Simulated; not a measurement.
**TaN: Nb on a Ta site**

Aim: put Nb on a Ta site into a supercell of TaN (P6_3mc host), relax it, and see where its spin, its levels and any extra charge sit.

Computed with an electronic-structure code (DFT PBE, scalar-relativistic, plane waves, PAW, unless a step's input says otherwise).

## (1) Starting point

Symmetry: P6_3mc, No. 186, hexagonal system. The conventional cell has a = 3.050 Å, b = 3.050 Å, c = 4.940 Å, α = 90.00°, β = 90.00°, γ = 120.00°. Ta (site symmetry 3m) has 4 N at 1.85 to 1.90 Å in its first shell of neighbours. N (site symmetry 3m) has 4 Ta at 1.85 to 1.90 Å in its first shell of neighbours.

Coordinates:

```cif
data_structure
_symmetry_space_group_name_H-M 'P6_3mc'
_symmetry_Int_Tables_number 186
_cell_length_a 3.0500
_cell_length_b 3.0500
_cell_length_c 4.9400
_cell_angle_alpha 90.000
_cell_angle_beta 90.000
_cell_angle_gamma 120.000
_cell_volume 39.80
loop_
_atom_site_label
_atom_site_type_symbol
_atom_site_symmetry_multiplicity
_atom_site_Wyckoff_symbol
_atom_site_fract_x
_atom_site_fract_y
_atom_site_fract_z
_atom_site_occupancy
Ta1 Ta 2 b 0.33333 0.66667 0.00000 1
N1 N 2 b 0.33333 0.66667 0.61500 1
```

The runs take a perfect supercell of 48 atoms; the defect goes to fractional position (0.167, 0.000, 0.167).

## (2) The perfect supercell

Contents of input.yaml:

```yaml
crystal:
  lattice:
    - [-4.575, 2.641377, 4.94]
    - [4.575, -2.641377, 4.94]
    - [4.575, 7.924132, -4.94]
  atoms:
    - { symbol: Ta, position: [0.166666, 0.0, 0.166667] }
    - { symbol: Ta, position: [0.666666, 0.5, 0.166667] }
    - { symbol: Ta, position: [0.5, 0.833334, 0.333333] }
    - { symbol: Ta, position: [0.0, 0.333334, 0.333333] }
    - { symbol: Ta, position: [0.833333, 0.666667, 0.5] }
    - { symbol: Ta, position: [0.333333, 0.166667, 0.5] }
    - { symbol: Ta, position: [0.166666, 0.5, 0.666667] }
    - { symbol: Ta, position: [0.666666, 0.0, 0.666667] }
    - { symbol: Ta, position: [0.5, 0.333334, 0.833333] }
    - { symbol: Ta, position: [0.0, 0.833334, 0.833333] }
    - { symbol: Ta, position: [0.833333, 0.166667, 0.0] }
    - { symbol: Ta, position: [0.333333, 0.666667, 0.0] }
    - { symbol: Ta, position: [0.25, 0.416666, 0.166667] }
    - { symbol: Ta, position: [0.75, 0.916666, 0.166667] }
    - { symbol: Ta, position: [0.583334, 0.25, 0.333333] }
    - { symbol: Ta, position: [0.083334, 0.75, 0.333333] }
    - { symbol: Ta, position: [0.916667, 0.083333, 0.5] }
    - { symbol: Ta, position: [0.416667, 0.583333, 0.5] }
    - { symbol: Ta, position: [0.25, 0.916666, 0.666667] }
    - { symbol: Ta, position: [0.75, 0.416666, 0.666667] }
    - { symbol: Ta, position: [0.583334, 0.75, 0.833333] }
    - { symbol: Ta, position: [0.083334, 0.25, 0.833333] }
    - { symbol: Ta, position: [0.916667, 0.583333, 0.0] }
    - { symbol: Ta, position: [0.416667, 0.083333, 0.0] }
    - { symbol: "N", position: [0.359166, 0.1925, 0.166667] }
    - { symbol: "N", position: [0.859166, 0.6925, 0.166667] }
    - { symbol: "N", position: [0.6925, 0.025834, 0.333333] }
    - { symbol: "N", position: [0.1925, 0.525834, 0.333333] }
    - { symbol: "N", position: [0.025833, 0.859167, 0.5] }
    - { symbol: "N", position: [0.525833, 0.359167, 0.5] }
    - { symbol: "N", position: [0.359166, 0.6925, 0.666667] }
    - { symbol: "N", position: [0.859166, 0.1925, 0.666667] }
    - { symbol: "N", position: [0.6925, 0.525834, 0.833333] }
    - { symbol: "N", position: [0.1925, 0.025834, 0.833333] }
    - { symbol: "N", position: [0.025833, 0.359167, 0.0] }
    - { symbol: "N", position: [0.525833, 0.859167, 0.0] }
    - { symbol: "N", position: [0.4425, 0.609166, 0.166667] }
    - { symbol: "N", position: [0.9425, 0.109166, 0.166667] }
    - { symbol: "N", position: [0.775834, 0.4425, 0.333333] }
    - { symbol: "N", position: [0.275834, 0.9425, 0.333333] }
    - { symbol: "N", position: [0.109167, 0.275833, 0.5] }
    - { symbol: "N", position: [0.609167, 0.775833, 0.5] }
    - { symbol: "N", position: [0.4425, 0.109166, 0.666667] }
    - { symbol: "N", position: [0.9425, 0.609166, 0.666667] }
    - { symbol: "N", position: [0.775834, 0.9425, 0.833333] }
    - { symbol: "N", position: [0.275834, 0.4425, 0.833333] }
    - { symbol: "N", position: [0.109167, 0.775833, 0.0] }
    - { symbol: "N", position: [0.609167, 0.275833, 0.0] }
basis:
  ecutwfc: 420
  fft_grid_basis: typed
kpoints:
  mp_grid: { grid: [2, 2, 2] }
hamiltonian:
  xc: pbe
  pseudopotentials: { kind: paw }
scf:
  occupations: { method: gaussian, width: 0.05 }
output:
  forces: true
  stress: false
  eigenvalues: true
  bader: false
  write_density: true
  volumetric_format: npy
```

Run with:

```sh
$ dft run input.yaml --threads 8 --pin off --max-ram 16384MiB --backend cpu --events-out ev --progress --plain --runs-dir out
```

What it wrote, shortened:

```text
Warning: the atoms were moved onto the symmetric positions of the space group found under crystal.symmetry.tolerance 1.0e-5 (fractional; no operation is sought that the atoms, as they stand in a round, miss by more than twice it, and no atom is moved by as much as it), and the run uses [...]
Warning: RAYON_NUM_THREADS=8 ignored (pool sized by the plan → 8); use --threads N
[...]
Pseudopotentials: kind: paw
Pseudopotential: Ta, paw, valence charge 13, recommended cutoff 420 eV (normal), Ta.paw
Pseudopotential: N, paw, valence charge 5, recommended cutoff 420 eV (normal), N.paw
Functional definition: PBE
[...]
Crystal: 48 atoms, lattice volume = 477.572 Å³
Basis set: ecut = 420 eV, 9363 PW (Γ), exchange–correlation on 100×100×144 points (8 copies of the dense FFT grid, shifted against one another)
[...]
SCF iter   7: F=-247559.017926 eV  HF=-247559.017926 eV  |F-HF|=9.02e-10  |Δ(HF+E_count)|=   6.37e-8  Δρ=1.27e-6  dr2=5.55e-9  ethr=2.31e-11  ⟨swp⟩=10.2  Hψ=5058  notcnv=0
[...]
SCF converged after 7 iterations
Free energy (F): -247559.017926 eV
[...]
E sigma→0 (E₀):  -247558.991221 eV
Entropy (-TS):   -0.053411 eV (-1.113 meV/atom)
Fermi energy:    22.657307 eV
[...]
--- Forces (eV/Å), atoms counted from 1 ---
  atom   1  Ta     0.21065046    -0.12161909     2.54307569
  atom   2  Ta     0.21065046    -0.12161909     2.54307569
  atom   3  Ta     0.21065046    -0.12161909     2.54307569
  atom   4  Ta     0.21065046    -0.12161909     2.54307569
  atom   5  Ta     0.21065046    -0.12161909     2.54307569
  atom   6  Ta     0.21065046    -0.12161909     2.54307569
  atom   7  Ta     0.21065046    -0.12161909     2.54307569
  atom   8  Ta     0.21065046    -0.12161909     2.54307569
[...]
--- Band table (eV; the first three rows and the last of 5) ---
[...]
```

Wall time 9 s (8 threads of AMD EPYC 7R43 (Zen 3), shared host); peak memory 3 GiB.

(Continued in part 2 of 3.)
